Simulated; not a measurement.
# Be3P4Os: what a guessed cell relaxes into, part 3 of 3

Where does this trial cell of Be3P4Os go when cell and atoms are let free?

DFT PBE, scalar-relativistic, plane waves, PAW.

## Step 5: Full relaxation

The end of the coarse run is made exact in the group found at a tolerance of 0.06 Å and reduced to its primitive cell.

Contents of input.yaml:

```yaml
crystal:
  lattice:
    - [4.7467100424, 0.0, 0.0]
    - [0.0, 4.7467100424, 0.0]
    - [0.0, 0.0, 4.7467100424]
  atoms:
    - { symbol: Be, position: [0.0, 0.0, 0.5] }
    - { symbol: Be, position: [0.0, 0.5, 0.0] }
    - { symbol: Be, position: [0.5, 0.0, 0.0] }
    - { symbol: P, position: [0.0, 0.0, 0.0] }
    - { symbol: P, position: [0.5, 0.5, 0.0] }
    - { symbol: P, position: [0.5, 0.0, 0.5] }
    - { symbol: P, position: [0.0, 0.5, 0.5] }
    - { symbol: Os, position: [0.5, 0.5, 0.5] }
basis:
  ecutwfc: 420
kpoints:
  mp_grid: { grid: [8, 8, 8] }
hamiltonian:
  xc: pbe
scf:
  occupations: { method: gaussian, width: 0.1 }
output:
  forces: true
  stress: true
  eigenvalues: true
relax:
  adjacent_minimum: "off"
  f_tol: 0.01
  max_steps: 80
  cell: { stress_tol: 0.05 }
```

Run with:

```bash
> dft run input.yaml --threads 1 --pin off --max-ram 2048MiB --backend cpu --events-out ev --progress --plain --runs-dir out
```

The program printed:

```text
Warning: RAYON_NUM_THREADS=1 ignored (pool sized by the plan → 1); use --threads N
Engine: dft, aarch64-unknown-linux-gnu
Pseudopotentials: kind: paw
Pseudopotential: Be, paw, valence charge 2, recommended cutoff 420 eV (normal), Be.paw
Pseudopotential: P, paw, valence charge 5, recommended cutoff 420 eV (normal), P.paw
Pseudopotential: Os, paw, valence charge 16, recommended cutoff 420 eV (normal), Os.paw
Functional definition: PBE
  parameter kappa = 0.804
  parameter beta = 0.06672455060314922
  exchange = pbe_x(kappa = kappa, mu = beta*pi^2/3)
  correlation = pbe_c(beta = beta)
Crystal: 8 atoms, lattice volume = 106.949 Å³
Basis set: ecut = 420 eV, 2103 PW (Γ), exchange–correlation on 64×64×64 points (8 copies of the dense FFT grid, shifted against one another)
Bands: 29, of which v1, the nominal top of the filled ones, is band 21 counted from 1 (20 counted from 0)
Symmetry: 48 space group operations
Space group: Pm-3m (ITA 221), of the structure as read, at distance tolerance 4.7e-5 Å
k-points: 35 of 512
Non-local potential: Be, projectors of the file, l = 0: 2, l = 1: 2, l = 2: 1
Non-local potential: P, projectors of the file, l = 0: 2, l = 1: 2, l = 2: 2
Non-local potential: Os, projectors of the file, l = 0: 3, l = 1: 2, l = 2: 2, l = 3: 1
PAW form: soft (Blöchl's): semilocal exchange-correlation on the pseudo side does not see the compensation charge
PAW one-centre angular grid: Be, 110 points (default); XC on 64 Gauss nodes
PAW one-centre angular grid: P, 110 points (default); XC on 64 Gauss nodes
PAW one-centre angular grid: Os, 590 points (default); XC on 64 Gauss nodes
Initial density: superposition of atomic densities (neutral atoms: chi_scale 0, normalization atom), corrected by the library's trained network
Initial wavefunctions: pseudopotential atomic-orbital guess
Functional: x = pbe(κ = 0.804, μ = 0.2195149727645171), c = pbe(β = 0.06672455060314922)
SCF iter   1: F=—  HF=-14683.294093 eV  |F-HF|=—  |Δ(HF+E_count)|=         —  Δρ=7.43e-3  dr2=3.71e-2  ethr=1.77e-3  ⟨swp⟩=10.0  Hψ=6105  notcnv=0  defer=1
preconditioner: auto → Kerker (q_TF=auto, 2.335 Å⁻¹)  [metal: Δε(μ)=0.025 eV  Ē_g=7.856 eV  σ=0.100 eV  W_gap=0.14  n_scr=26 (ndim 8)  ℏωp=20.9 eV  f_vac=0.000  D(μ)=6.51/eV (n_scr^D=80)]
SCF iter   2: F=—  HF=-14683.291163 eV  |F-HF|=—  |Δ(HF+E_count)|=   2.93e-3  Δρ=4.10e-3  dr2=1.16e-2  ethr=8.83e-5  ⟨swp⟩=1.2  Hψ=1303  notcnv=0  defer=3
SCF iter   3: F=—  HF=-14683.289736 eV  |F-HF|=—  |Δ(HF+E_count)|=   1.43e-3  Δρ=4.89e-4  dr2=4.07e-4  ethr=2.76e-5  ⟨swp⟩=2.6  Hψ=1409  notcnv=0  defer=3
SCF iter   4: F=—  HF=-14683.289708 eV  |F-HF|=—  |Δ(HF+E_count)|=   2.78e-5  Δρ=1.84e-4  dr2=5.93e-5  ethr=9.69e-7  ⟨swp⟩=1.3  Hψ=976  notcnv=0  defer=3
SCF iter   5: F=—  HF=-14683.289916 eV  |F-HF|=—  |Δ(HF+E_count)|=   2.07e-4  Δρ=2.68e-5  dr2=1.00e-6  ethr=1.41e-7  ⟨swp⟩=2.6  Hψ=1491  notcnv=0  defer=3
SCF iter   6: F=-14683.289916 eV  HF=-14683.289916 eV  |F-HF|=1.60e-8  |Δ(HF+E_count)|=   4.41e-8  Δρ=5.63e-6  dr2=3.97e-8  ethr=2.38e-10  ⟨swp⟩=10.1  Hψ=5025  notcnv=0
SCF 1 converged in 6 iterations: F = -14683.289916 eV  dr2 = 3.97e-8
relax step   1: F+E_penalty+E_count = -14683.28991571 eV  Δ(F+E_penalty+E_count) = +0.000e0 eV  max|allowed force component| = 1.134e-28 eV/Å  Δτ_max = 0.0000 Å  P = -0.137 GPa  Ω = 106.949 Å³  (6 SCF iters, dr2 threshold 1.00e-7 eV, accepted)
Crystal: 8 atoms, lattice volume = 106.842 Å³
Initial density: handed on by an earlier stage of this run
Initial wavefunctions: those handed on with the density
iter 1 solved again at ethr=1.04e-8 eV; its pass at ethr=3.10e-3 eV (dr2=4.38e-6 eV) is discarded
SCF iter   1: F=—  HF=-14683.289776 eV  |F-HF|=—  |Δ(HF+E_count)|=         —  Δρ=5.45e-5  dr2=4.99e-6  ethr=1.04e-8  ⟨swp⟩=2.0  Hψ=5397  notcnv=0
preconditioner: auto → Kerker (q_TF=auto, 2.335 Å⁻¹)  [metal: Δε(μ)=0.015 eV  Ē_g=7.856 eV  σ=0.100 eV  W_gap=0.08  n_scr=26 (ndim 8)  ℏωp=20.9 eV  f_vac=0.000  D(μ)=6.58/eV (n_scr^D=80)]
SCF iter   2: F=—  HF=-14683.289986 eV  |F-HF|=—  |Δ(HF+E_count)|=   2.10e-4  Δρ=3.07e-5  dr2=1.59e-6  ethr=1.04e-8  ⟨swp⟩=2.1  Hψ=1568  notcnv=0
iter 3 did not close the SCF: its close was put off for the readings that it lacked (scf_convergence_deferred on its scf_iter line)
SCF iter   3: F=-14683.289985 eV  HF=-14683.289985 eV  |F-HF|=6.09e-9  |Δ(HF+E_count)|=   3.06e-7  Δρ=4.87e-6  dr2=2.91e-8  ethr=3.79e-9  ⟨swp⟩=2.4  Hψ=1517  notcnv=0
iter 4 did not close the SCF: its close was put off for the readings that it lacked (scf_convergence_deferred on its scf_iter line)
SCF iter   4: F=-14683.289985 eV  HF=-14683.289985 eV  |F-HF|=1.66e-10  |Δ(HF+E_count)|=   2.61e-9  Δρ=1.09e-6  dr2=1.49e-9  ethr=6.92e-11  ⟨swp⟩=2.1  Hψ=1503  notcnv=0
iter 5 did not close the SCF: its close was put off for the readings that it lacked (scf_convergence_deferred on its scf_iter line)
SCF iter   5: F=-14683.289985 eV  HF=-14683.289985 eV  |F-HF|=3.64e-11  |Δ(HF+E_count)|=    0.00e0  Δρ=2.31e-7  dr2=6.24e-11  ethr=3.54e-12  ⟨swp⟩=2.4  Hψ=1533  notcnv=0
SCF iter   6: F=-14683.289985 eV  HF=-14683.289985 eV  |F-HF|=0.00e0  |Δ(HF+E_count)|=  1.82e-12  Δρ=3.17e-8  dr2=8.22e-13  ethr=1.00e-12  ⟨swp⟩=2.0  Hψ=2836  notcnv=0
SCF 2 converged in 6 iterations: F = -14683.289985 eV  dr2 = 8.22e-13
relax step   2: F+E_penalty+E_count = -14683.28998547 eV  Δ(F+E_penalty+E_count) = -6.976e-5 eV  max|allowed force component| = 1.270e-29 eV/Å  Δτ_max = 0.0000 Å  P = -0.000 GPa  Ω = 106.842 Å³  energy of the carried Pulay correction = +2.346e-5 eV  (6 SCF iters, dr2 threshold 4.71e-8 eV, accepted)
Initial wavefunctions: pseudopotential atomic-orbital guess (no wavefunctions were taken with the density)
iter 1 solved again at ethr=1.08e-6 eV; its pass at ethr=3.10e-3 eV (dr2=4.55e-4 eV) is discarded
SCF iter   1: F=—  HF=-14683.289734 eV  |F-HF|=—  |Δ(HF+E_count)|=         —  Δρ=3.16e-6  dr2=3.99e-9  ethr=1.08e-6  ⟨swp⟩=3.1  Hψ=8337  notcnv=0
eigensolver tolerance schedule: the retry pair's looser diagonalisation over-reported the residual by 114160.11 of it (diagonalisation noise at an unbounded share of the residual, at the tolerance the schedule requests for it); recorded, not acted on — ethr = c·dr2/N_el stays at c = 1.0e-1
preconditioner: auto → Kerker (q_TF=auto, 2.335 Å⁻¹)  [metal: Δε(μ)=0.015 eV  Ē_g=7.856 eV  σ=0.100 eV  W_gap=0.09  n_scr=26 (ndim 8)  ℏωp=20.9 eV  f_vac=0.000  D(μ)=6.58/eV (n_scr^D=80)]
SCF iter   2: F=—  HF=-14683.289948 eV  |F-HF|=—  |Δ(HF+E_count)|=   2.14e-4  Δρ=1.63e-6  dr2=7.51e-10  ethr=9.49e-12  ⟨swp⟩=4.0  Hψ=2558  notcnv=0
SCF iter   3: F=—  HF=-14683.289948 eV  |F-HF|=—  |Δ(HF+E_count)|=  4.20e-10  Δρ=1.10e-6  dr2=3.48e-10  ethr=1.79e-12  ⟨swp⟩=1.0  Hψ=1015  notcnv=0
iter 4 did not close the SCF: its close was put off for the readings that it lacked (scf_convergence_deferred on its scf_iter line)
SCF iter   4: F=-14683.289948 eV  HF=-14683.289948 eV  |F-HF|=0.00e0  |Δ(HF+E_count)|=  3.80e-10  Δρ=7.81e-8  dr2=4.48e-12  ethr=1.00e-12  ⟨swp⟩=2.1  Hψ=1676  notcnv=0
iter 5 did not close the SCF: its close was put off for the readings that it lacked (scf_convergence_deferred on its scf_iter line)
SCF iter   5: F=-14683.289948 eV  HF=-14683.289948 eV  |F-HF|=1.82e-12  |Δ(HF+E_count)|=  1.82e-12  Δρ=3.62e-8  dr2=9.08e-13  ethr=1.00e-12  ⟨swp⟩=1.0  Hψ=1015  notcnv=0
iter 6 did not close the SCF: its close was put off for the readings that it lacked (scf_convergence_deferred on its scf_iter line)
SCF iter   6: F=-14683.289948 eV  HF=-14683.289948 eV  |F-HF|=3.64e-12  |Δ(HF+E_count)|=  1.82e-12  Δρ=1.88e-8  dr2=2.03e-13  ethr=1.00e-12  ⟨swp⟩=1.0  Hψ=1015  notcnv=0
iter 7 did not close the SCF: its close was put off for the readings that it lacked (scf_convergence_deferred on its scf_iter line)
SCF iter   7: F=-14683.289948 eV  HF=-14683.289948 eV  |F-HF|=1.82e-12  |Δ(HF+E_count)|=  1.82e-12  Δρ=8.30e-9  dr2=3.82e-14  ethr=1.00e-12  ⟨swp⟩=1.0  Hψ=1015  notcnv=0
SCF iter   8: F=-14683.289948 eV  HF=-14683.289948 eV  |F-HF|=7.28e-12  |Δ(HF+E_count)|=  1.82e-12  Δρ=3.28e-9  dr2=5.82e-15  ethr=1.00e-12  ⟨swp⟩=3.2  Hψ=3082  notcnv=0
SCF 3 converged in 8 iterations: F = -14683.289948 eV  dr2 = 5.82e-15
relax step   3: F+E_penalty+E_count = -14683.28994779 eV  Δ(F+E_penalty+E_count) = +3.768e-5 eV  max|allowed force component| = 9.220e-30 eV/Å  Δτ_max = 0.0000 Å  P = -0.000 GPa  Ω = 106.842 Å³  stress off target by 2.33e-4 GPa  SCF on the basis re-selected at this cell (its energy is not comparable with the rows above)  (8 SCF iters)
basis re-selected at this cell: Δ(F+E_penalty+E_count) = +3.768e-5 eV, ΔP = -0.000 GPa vs the last step (what re-selecting the basis moved, of the pressure what is left beyond the Pulay correction that the steps carried, after the strain that the cell walked since its last selection, with what the two solves' SCF thresholds leave and, on support functions, any second-order correction that the steps lacked; it is no measure of the basis error at this ecutwfc). This SCF's stress stands 2.33e-4 GPa from its target on what of the cell is left free (relax.cell.stress_tol is 5.00e-2 GPa) and its largest allowed force component is 9.22e-30 eV/Å (relax.f_tol is 1.00e-2 eV/Å): within both
SCF converged after 8 iterations
Free energy (F): -14683.289948 eV
Harris-Foulkes:  -14683.289948 eV  (|F-HF|=7.28e-12)
Internal energy: -14683.257057 eV  (E = F + TS)
E sigma→0 (E₀):  -14683.273502 eV
Entropy (-TS):   -0.032891 eV (-4.111 meV/atom)
Fermi energy:    10.438382 eV
--- Per-component energies (eV) ---
  E_band       = -180.267224
  E_kinetic    = 903.534788
  E_local      = -2183.649362  (includes V_loc(G=0)·N_el)
  E_nonlocal   = 146.741915
  E_hartree    = 892.812347
  E_xc         = -570.680556
  E_vxc        = -588.168921  (∫ρ·V_xc dr)
  E_paw        = -11467.913497  (= ΣΔE_a)
  E_vpaw       = -244.350296  (= ΣTr[D̂ρ^β])
  E_aug_tail   = -0.000042  (compensation charges beyond the density's cutoff)
  E_ewald      = -2404.102649
  E_smearing   = -0.032891  (= −TS)
  E_closure    = -0.000000  (closes the sum)
  Σ components = -14683.289948   (vs F -14683.289948, Δ=0.00e0)
--- Forces (eV/Å), atoms counted from 1 ---
  atom   1  Be     0.00000000     0.00000000     0.00000000
  atom   2  Be    -0.00000000     0.00000000    -0.00000000
  atom   3  Be    -0.00000000    -0.00000000     0.00000000
  atom   4  P     -0.00000000    -0.00000000    -0.00000000
  atom   5  P      0.00000000     0.00000000     0.00000000
  atom   6  P     -0.00000000    -0.00000000     0.00000000
  atom   7  P      0.00000000     0.00000000    -0.00000000
  atom   8  Os     0.00000000     0.00000000    -0.00000000
  max |Σ_I F_I| component: 1.04e-29 eV/Å
--- Stress (GPa, compression-positive) ---
       -0.000233       0.000000       0.000000
        0.000000      -0.000233       0.000000
        0.000000       0.000000      -0.000233
  P = ⅓ Tr σ = -0.0002 GPa (-0.002 kbar)
--- Band table (eV; the first three rows and the last of 35) ---
  k-point 0: bands = ["-75.5757", "-35.0939", "-35.0939", "-35.0939", "-3.2095", "0.0266", "0.0266", "1.2348", "4.3573", "4.3573", "4.3573", "7.7746", "7.7746", "7.7746", "7.8596", "7.8596", "7.8596", "8.6639", "8.6639", "8.6639", "9.4864", "9.4864", "11.4774", "11.4774", "11.4774", "11.9717", "11.9717", "12.2912", "15.7175"]
  k-point 1: bands = ["-75.5757", "-35.0942", "-35.0939", "-35.0939", "-3.1185", "-0.0637", "0.0357", "1.1140", "4.4119", "4.4119", "4.6246", "7.1530", "7.1530", "7.6139", "7.7844", "8.0413", "8.5045", "8.5045", "8.6187", "8.6187", "9.5424", "9.6654", "11.2320", "11.3586", "11.3586", "12.2497", "12.3005", "13.0280", "15.6741"]
  k-point 2: bands = ["-75.5757", "-35.0949", "-35.0939", "-35.0939", "-2.8529", "-0.4654", "0.0581", "1.0968", "4.5652", "4.5652", "5.0321", "6.5697", "6.5697", "7.1843", "7.2308", "7.8084", "8.4804", "8.4804", "9.1460", "9.1460", "9.3254", "9.9091", "11.1477", "11.1477", "11.3633", "12.5172", "13.0689", "14.6729", "15.5673"]
  k-point 34: bands = ["-75.5756", "-35.0958", "-35.0958", "-35.0958", "-0.1591", "-0.1591", "-0.1591", "0.0127", "3.1266", "3.1266", "3.1266", "3.1547", "5.2422", "5.2422", "8.9172", "8.9172", "8.9172", "11.1619", "11.1619", "11.1619", "12.6764", "12.6764", "12.6764", "13.5770", "13.5770", "13.5770", "13.8466", "13.8466", "14.4526"]
--- Relaxed structure (2 steps of the walk, 2 accepted, 1 SCFs on fresh bases) ---
  F+E_penalty+E_count = -14683.28994779 eV   max|allowed force component| = 9.220e-30 eV/Å   (the final SCF, on the basis selected at the relaxed cell)
  cell:  # Å, volume = 106.8416 Å³
    - [4.7451149509587935, 0.0, -6.419766481290786e-35]
    - [0.0, 4.7451149509587935, 0.0]
    - [-6.419766481290786e-35, 0.0, 4.7451149509587935]
  atoms:
    - { symbol: Be, position: [-1.7128711298059587e-38, -3.843641541281684e-39, 0.5] }
    - { symbol: Be, position: [-2.0430631548289222e-38, 0.5, -4.643325351883916e-40] }
    - { symbol: Be, position: [0.5, 2.9665689748147234e-39, -5.159250391067541e-41] }
    - { symbol: P, position: [-7.222950547374979e-39, -2.399051431806689e-39, -8.770725664669617e-40] }
    - { symbol: P, position: [0.5, 0.5, -1.7025526290242245e-39] }
    - { symbol: P, position: [0.5, 2.1410889122575828e-39, 0.5] }
    - { symbol: P, position: [1.9192411454453194e-38, 0.5, 0.5] }
    - { symbol: Os, position: [0.5, 0.5, 0.5] }
```

Run time: 17 s. Hardware: 1 thread of Arm Neoverse V2, shared host; peak memory 0.4 GiB.

Relaxation path:

| step | energy from step 1 (eV/cell) | largest force component (eV/Å) | pressure (GPa) | volume (Å³) |
| --- | --- | --- | --- | --- |
| 1 | 0.0000 | 0.0000 | -0.14 | 106.95 |
| 2 | -0.0001 | 0.0000 | 0.00 | 106.84 |
| 3 | 0.0000 | 0.0000 | 0.00 | 106.84 |

Step 1 is the start. Step 3 repeats the geometry before it on a plane-wave basis chosen anew for that cell, so its energy need not be comparable with the rows above.

|  | before | after | change |
| --- | --- | --- | --- |
| a (Å) | 4.747 | 4.745 | 0.0 % |
| b (Å) | 4.747 | 4.745 | 0.0 % |
| c (Å) | 4.747 | 4.745 | 0.0 % |
| volume (Å³/atom) | 13.37 | 13.36 | -0.1 % |
| shortest distance (Å) | 2.373 | 2.373 | 0.0 % |
| space group (0.01 Å) | Pm-3m | Pm-3m | same |

Forces and stress were held to the start's 48 operations: a distortion of lower symmetry was not tested.

## Step 6: Changed: mp_grid.grid [6, 6, 6], occupations.width 0.15

Contents of input.yaml:

```yaml
crystal:
  lattice:
    - [4.745114951, 0.0, 0.0]
    - [0.0, 4.745114951, 0.0]
    - [0.0, 0.0, 4.745114951]
  atoms:
    - { symbol: Be, position: [0.0, 0.0, 0.5] }
    - { symbol: Be, position: [0.0, 0.5, 0.0] }
    - { symbol: Be, position: [0.5, 0.0, 0.0] }
    - { symbol: P, position: [0.0, 0.0, 0.0] }
    - { symbol: P, position: [0.5, 0.5, 0.0] }
    - { symbol: P, position: [0.5, 0.0, 0.5] }
    - { symbol: P, position: [0.0, 0.5, 0.5] }
    - { symbol: Os, position: [0.5, 0.5, 0.5] }
basis:
  ecutwfc: 420
kpoints:
  mp_grid: { grid: [6, 6, 6] }
hamiltonian:
  xc: pbe
scf:
  occupations: { method: gaussian, width: 0.15 }
output:
  forces: true
  eigenvalues: true
  stress: true
```

Run with:

```bash
> dft run input.yaml --threads 1 --pin off --max-ram 2048MiB --backend cpu --events-out ev --progress --plain --runs-dir out
```

The program printed, cut to the lines that bear on the results:

```text
Warning: RAYON_NUM_THREADS=1 ignored (pool sized by the plan → 1); use --threads N
[...]
Pseudopotentials: kind: paw
Pseudopotential: Be, paw, valence charge 2, recommended cutoff 420 eV (normal), Be.paw
Pseudopotential: P, paw, valence charge 5, recommended cutoff 420 eV (normal), P.paw
Pseudopotential: Os, paw, valence charge 16, recommended cutoff 420 eV (normal), Os.paw
Functional definition: PBE
[...]
Crystal: 8 atoms, lattice volume = 106.842 Å³
[...]
  atom   5  P      0.00000000    -0.00000000    -0.00000000
  atom   6  P     -0.00000000    -0.00000000    -0.00000000
  atom   7  P      0.00000000     0.00000000    -0.00000000
  atom   8  Os     0.00000000    -0.00000000     0.00000000
[...]
--- Stress (GPa, compression-positive) ---
       -0.067452       0.000000       0.000000
       -0.000000      -0.067452       0.000000
        0.000000       0.000000      -0.067452
  P = ⅓ Tr σ = -0.0675 GPa (-0.675 kbar)
--- Band table (eV; the first three rows and the last of 20) ---
[... band rows left out ...]
[...]
```

Run time: 3.2 s. Hardware: 1 thread of Arm Neoverse V2, shared host; peak memory 0.35 GiB.

```
    run     ending        energy change  pressure (GPa)  gap (eV)  force (eV/Å)  cycles   time
 step 5  converged                    0             0.0      0.00          0.00       -   17 s
variant  converged  -0.6 meV/atom (σ→0)            -0.1      0.00          0.00       6  3.2 s
```

Changing the k-point mesh and smearing moves the energy by -0.6 meV/atom (σ→0 values). More than one kind of setting changed, and this run alone doesn't tell their shares apart.

## Step 7: Summary of results

What follows sums up all 3 parts. Changes of volume or cell count from the first structure of part 1.

| quantity | value |
| --- | --- |
| symmetry at the end (tolerance 0.05 Å) | space group Pm-3m (No. 221) |
| conventional cell | a = 4.745 Å, b = 4.745 Å, c = 4.745 Å, α = 90.00°, β = 90.00°, γ = 90.00° |
| volume | 13.36 Å³/atom |
| energy over the elements, black P | +0.28 eV/atom |
| gap on the mesh | none (metal) |

**Reading.** The space group Pm-3m (No. 221) is kept, and the volume per atom shrinks by 12.2 % from the first guess. With a positive formation energy it can't be a ground state. No finished test with a distortion of lower symmetry is shown, so the end may be a saddle point. Spin-orbit coupling is left out for Os. Other magnetic orders were not searched.
